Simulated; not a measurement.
**Si on a Ti(001) slab cut from the P6_3/mmc phase: a probe moved over the surface at fixed height**

Aim: map the energy of Si on a Ti(001) slab cut from the P6_3/mmc phase (20 atoms of substrate and one adsorbate in a 2 × 2 cell) over two coordinates, and find its wells, ridges and stiffness.

Method: DFT PBE+D3(BJ), scalar-relativistic, plane waves, PAW.

3 further runs of the same task are left out: 3 set aside as unsound or not needed. Runs told in other sessions of the task aren't counted.

## 1. Starting point

The structure is hexagonal, space group P6_3/mmc (No. 194). The conventional cell has a = 2.886 Å, b = 2.886 Å, c = 4.574 Å, α = 90.00°, β = 90.00°, γ = 120.00°. Ti (site symmetry -6m2) is surrounded by 12 Ti at 2.83 to 2.89 Å.

Structure file:

```cif
data_structure
_symmetry_space_group_name_H-M 'P 1'
_symmetry_Int_Tables_number 1
_cell_length_a 2.8862
_cell_length_b 2.8862
_cell_length_c 4.5740
_cell_angle_alpha 90.000
_cell_angle_beta 90.000
_cell_angle_gamma 120.000
_cell_volume 33.00
loop_
_atom_site_label
_atom_site_type_symbol
_atom_site_fract_x
_atom_site_fract_y
_atom_site_fract_z
_atom_site_occupancy
Ti1 Ti 0.33333 0.66667 0.25000 1
Ti2 Ti 0.66667 0.33333 0.75000 1
```

It is the result of an earlier relaxation at this level (volume 16.50 Å³/atom; gap on the mesh: none (metal)).

## 2. Setting up the map

Atoms count from 1 in the order of the input.

Si is moved over the surface cell at a fixed height above a rigid substrate; the origin of the map has the adsorbate above Ti17; the height is held at 3.10 Å.

The axes are (1) position of Si21 along the first surface vector, from above Ti17: 6 values from 0.000 to 0.833, periodic; (2) position of Si21 along the second surface vector, from above Ti17: 6 values from 0.000 to 0.833, periodic.

Nothing else is relaxed. Points are written as (first, second).

The two vectors of the plane (Å): (2.886, 0.000, 0.000); (-1.443, 2.499, 0.000).

Below, 8 of the grid's runs; all are launched alike.

## 3. Grid point (0/6, 0/6) of the map's two axes

A dipole layer in the vacuum cancels the field that periodic copies would set up if the slab's two faces differ.

input.yaml reads:

```yaml
crystal:
  lattice:
    - [5.7723543929, 0.0, 0.0]
    - [-2.8861771965, 4.9990055439, 0.0]
    - [0.0, 0.0, 26.5136808743]
  atoms:
    - { symbol: Ti, position: [0.3333333333, 0.1666666667, 0.1508655105] }
    - { symbol: Ti, position: [0.3333333333, 0.6666666667, 0.1508655105] }
    - { symbol: Ti, position: [0.8333333333, 0.1666666667, 0.1508655105] }
    - { symbol: Ti, position: [0.8333333333, 0.6666666667, 0.1508655105] }
    - { symbol: Ti, position: [0.1666666667, 0.3333333333, 0.2371222875] }
    - { symbol: Ti, position: [0.1666666667, 0.8333333333, 0.2371222875] }
    - { symbol: Ti, position: [0.6666666667, 0.3333333333, 0.2371222875] }
    - { symbol: Ti, position: [0.6666666667, 0.8333333333, 0.2371222875] }
    - { symbol: Ti, position: [0.3333333333, 0.1666666667, 0.3246428107] }
    - { symbol: Ti, position: [0.3333333333, 0.6666666667, 0.3246428107] }
    - { symbol: Ti, position: [0.8333333333, 0.1666666667, 0.3246428107] }
    - { symbol: Ti, position: [0.8333333333, 0.6666666667, 0.3246428107] }
    - { symbol: Ti, position: [0.1666666667, 0.3333333333, 0.4130984707] }
    - { symbol: Ti, position: [0.1666666667, 0.8333333333, 0.4130984707] }
    - { symbol: Ti, position: [0.6666666667, 0.3333333333, 0.4130984707] }
    - { symbol: Ti, position: [0.6666666667, 0.8333333333, 0.4130984707] }
    - { symbol: Ti, position: [0.3333333333, 0.1666666667, 0.4946005399] }
    - { symbol: Ti, position: [0.3333333333, 0.6666666667, 0.4946005399] }
    - { symbol: Ti, position: [0.8333333333, 0.1666666667, 0.4946005399] }
    - { symbol: Ti, position: [0.8333333333, 0.6666666667, 0.4946005399] }
    - { symbol: Si, position: [0.3333333333, 0.1666666667, 0.6115213105] }
basis:
  ecutwfc: 420
kpoints:
  mp_grid: { grid: [6, 6, 1] }
hamiltonian:
  xc: pbe
  pseudopotentials: { kind: paw, paw: { folder: soft_1 } }
  dispersion: d3bj
scf:
  occupations: { method: gaussian, width: 0.1 }
output:
  forces: true
  eigenvalues: true
efield:
  axis: 3
  dipole_correction: true
  ramp_width: 0.04
```

Launch:

```bash
> dft run input.yaml --threads 4 --pin off --max-ram 12288MiB --backend cpu --events-out ev --progress --plain --runs-dir out
```

What it wrote, cut to the lines that bear on the results:

```text
Warning: RAYON_NUM_THREADS=4 ignored (pool sized by the plan → 4); use --threads N
[...]
Pseudopotentials: kind: paw
Pseudopotential: Ti, paw, valence charge 12, recommended cutoff 420 eV (normal), <dir>
Pseudopotential: Si, paw, valence charge 4, recommended cutoff 420 eV (normal), <dir>
Functional definition: PBE
[...]
Crystal: 21 atoms, lattice volume = 765.080 Å³
Basis set: ecut = 420 eV, 15017 PW (Γ), exchange–correlation on 80×80×360 points (8 copies of the dense FFT grid, shifted against one another)
Bands: 147, of which v1, the nominal top of the filled ones, is band 122 counted from 1 (121 counted from 0)
Symmetry: 6 space group operations
Space group: P3m1 (ITA 156), of the structure as read, at distance tolerance 9.1e-5 Å
k-points: 7 of 36 (time reversal used)
[...]
SCF iter   1: F=—  HF=-50650.624556 eV  |F-HF|=—  |Δ(HF+E_count)|=         —  Δρ=6.18e-2  dr2=5.76e2  ethr=3.10e-3  p=-0.000 e·Å  D=-2.16e-8 V/Å  ΔV_dip=0.00 eV  dr2_dipole=8.46e0  V_vac-E_F(+/−)=8.30/8.30 eV  ⟨swp⟩=9.1  Hψ=4629  notcnv=0
[...]
SCF iter  15: F=-50630.076991 eV  HF=-50630.076991 eV  |F-HF|=1.45e-8  |Δ(HF+E_count)|=   7.17e-8  Δρ=1.60e-6  dr2=4.72e-8  ethr=4.10e-11  p=0.010 e·Å  D=2.33e-3 V/Å  ΔV_dip=-0.06 eV  dr2_dipole=5.73e-9  V_vac-E_F(+/−)=4.51/4.57 eV  ⟨swp⟩=24.7  Hψ=6918  notcnv=0
[...]
SCF converged after 15 iterations
Free energy (F): -50630.076991 eV
[...]
E sigma→0 (E₀):  -50629.995562 eV
Entropy (-TS):   -0.162857 eV (-7.755 meV/atom)
Fermi energy:    3.919473 eV
Dipole field:    D = 0.002377 V/Å  (p = 0.010051 e·Å, saw-weighted, corrected)
Work function:   Φ+ = 4.5106 eV   Φ− = 4.5736 eV
Levels:          The Fermi level and band energies are counted from a zero that moves with the ramp; work functions are not
[...]
--- Forces (eV/Å), atoms counted from 1 ---
  atom   1  Ti    -0.00000000    -0.00000000     0.46174746
  atom   2  Ti    -0.00618537    -0.00357112     0.46812036
  atom   3  Ti    -0.00000000     0.00714225     0.46812036
  atom   4  Ti     0.00618537    -0.00357112     0.46812036
  atom   5  Ti    -0.01667472     0.00962715    -0.48105796
  atom   6  Ti     0.00000000    -0.01925431    -0.48105796
  atom   7  Ti     0.01667472     0.00962715    -0.48105796
  atom   8  Ti     0.00000000     0.00000000    -0.47524632
[...]
--- Band table (eV; the first three rows and the last of 7) ---
[...]
```

Run time: 48 s. Hardware: 4 threads of Arm Neoverse V2, shared host; peak memory 2.3 GiB.

Read from this run: work function 4.51 eV (top face), 4.57 eV (bottom face); dipole along +c 0.010 e·Å per cell.

## 4. Grid point (2/6, 4/6) of the map's two axes

input.yaml, as its differences from that of step 3:

```diff
@@ -26,3 +26,3 @@
     - { symbol: Ti, position: [0.8333333333, 0.6666666667, 0.4946005399] }
-    - { symbol: Si, position: [0.3333333333, 0.1666666667, 0.6115213105] }
+    - { symbol: Si, position: [0.5, 0.5, 0.6115213105] }
 basis:
```

Launch:

```bash
> dft run input.yaml --threads 4 --pin off --max-ram 12288MiB --backend cpu --events-out ev --progress --plain --runs-dir out
```

What it wrote, cut to the lines that bear on the results:

```text
[...]
SCF converged after 15 iterations
Free energy (F): -50629.945362 eV
[...]
E sigma→0 (E₀):  -50629.861468 eV
Entropy (-TS):   -0.167790 eV (-7.990 meV/atom)
Fermi energy:    3.938378 eV
Dipole field:    D = 0.003043 V/Å  (p = 0.012865 e·Å, saw-weighted, corrected)
Work function:   Φ+ = 4.4918 eV   Φ− = 4.5724 eV
Levels:          The Fermi level and band energies are counted from a zero that moves with the ramp; work functions are not
[...]
--- Forces (eV/Å), atoms counted from 1 ---
  atom   1  Ti     0.00000000    -0.00287615     0.46882258
  atom   2  Ti    -0.00249081     0.00143807     0.46882258
  atom   3  Ti    -0.00000000     0.00000000     0.46608055
  atom   4  Ti     0.00249081     0.00143807     0.46882258
  atom   5  Ti     0.00277828     0.00160404    -0.48067602
  atom   6  Ti     0.00000000     0.00000000    -0.46388682
  atom   7  Ti    -0.00277828     0.00160404    -0.48067602
  atom   8  Ti     0.00000000    -0.00320809    -0.48067602
[...]
--- Band table (eV; the first three rows and the last of 7) ---
[...]
```

Run time: 45 s. Hardware: 4 threads of Arm Neoverse V2, shared host; peak memory 2.3 GiB.

From the log: work function 4.49 eV (top face), 4.57 eV (bottom face); dipole along +c 0.013 e·Å per cell.

## 5. Point (4/6, 2/6) of the map's two axes

input.yaml, as its differences from that of step 4:

```diff
@@ -26,3 +26,3 @@
     - { symbol: Ti, position: [0.8333333333, 0.6666666667, 0.4946005399] }
-    - { symbol: Si, position: [0.5, 0.5, 0.6115213105] }
+    - { symbol: Si, position: [0.6666666667, 0.3333333333, 0.6115213105] }
 basis:
```

Launch:

```bash
> dft run input.yaml --threads 4 --pin off --max-ram 12288MiB --backend cpu --events-out ev --progress --plain --runs-dir out
```

What it wrote, cut to the lines that bear on the results:

```text
[...]
SCF converged after 20 iterations
Free energy (F): -50629.997021 eV
[...]
E sigma→0 (E₀):  -50629.912735 eV
Entropy (-TS):   -0.168571 eV (-8.027 meV/atom)
Fermi energy:    3.933390 eV
Dipole field:    D = 0.002762 V/Å  (p = 0.011680 e·Å, saw-weighted, corrected)
Work function:   Φ+ = 4.4984 eV   Φ− = 4.5716 eV
Levels:          The Fermi level and band energies are counted from a zero that moves with the ramp; work functions are not
[...]
--- Forces (eV/Å), atoms counted from 1 ---
  atom   1  Ti    -0.00114600    -0.00066164     0.46702177
  atom   2  Ti    -0.00000000     0.00000000     0.46300819
  atom   3  Ti     0.00114600    -0.00066164     0.46702177
  atom   4  Ti    -0.00000000     0.00132329     0.46702177
  atom   5  Ti    -0.00000000     0.00164335    -0.47205396
  atom   6  Ti     0.00142319    -0.00082168    -0.47205396
  atom   7  Ti     0.00000000     0.00000000    -0.48637545
  atom   8  Ti    -0.00142319    -0.00082168    -0.47205396
[...]
--- Band table (eV; the first three rows and the last of 7) ---
[...]
```

Wall time 62 s (4 threads of Arm Neoverse V2, shared host); peak memory 2.3 GiB.

Read from this run: work function 4.50 eV (top face), 4.57 eV (bottom face); dipole along +c 0.012 e·Å per cell.

## 6. Point (0/6, 1/6) of the map's two axes

input.yaml, as its differences from that of step 5:

```diff
@@ -26,3 +26,3 @@
     - { symbol: Ti, position: [0.8333333333, 0.6666666667, 0.4946005399] }
-    - { symbol: Si, position: [0.6666666667, 0.3333333333, 0.6115213105] }
+    - { symbol: Si, position: [0.3333333333, 0.25, 0.6115213105] }
 basis:
```

Launch:

```bash
> dft run input.yaml --threads 4 --pin off --max-ram 12288MiB --backend cpu --events-out ev --progress --plain --runs-dir out
```

What it wrote, cut to the lines that bear on the results:

```text
[...]
SCF converged after 22 iterations
Free energy (F): -50630.054404 eV
[...]
E sigma→0 (E₀):  -50629.972401 eV
Entropy (-TS):   -0.164007 eV (-7.810 meV/atom)
Fermi energy:    3.923091 eV
Dipole field:    D = 0.002425 V/Å  (p = 0.010254 e·Å, saw-weighted, corrected)
Work function:   Φ+ = 4.5080 eV   Φ− = 4.5723 eV
Levels:          The Fermi level and band energies are counted from a zero that moves with the ramp; work functions are not
[...]
--- Forces (eV/Å), atoms counted from 1 ---
  atom   1  Ti    -0.00094819     0.00189290     0.46256114
  atom   2  Ti    -0.00519318    -0.00324358     0.46827229
  atom   3  Ti     0.00043699     0.00687040     0.46699019
  atom   4  Ti     0.00577387    -0.00302597     0.46917389
  atom   5  Ti    -0.01444399     0.00884128    -0.48534884
  atom   6  Ti    -0.00134759    -0.01949820    -0.47680692
  atom   7  Ti     0.01365937     0.00989455    -0.48107196
  atom   8  Ti     0.00316121    -0.00683487    -0.47421642
[...]
--- Band table (eV; the first three rows and the last of 20) ---
[...]
```

It took 3.3 min on 4 threads of Arm Neoverse V2, shared host; peak memory 3 GiB.

This gives work function 4.51 eV (top face), 4.57 eV (bottom face); dipole along +c 0.010 e·Å per cell.

(Continued in part 2 of 2.)
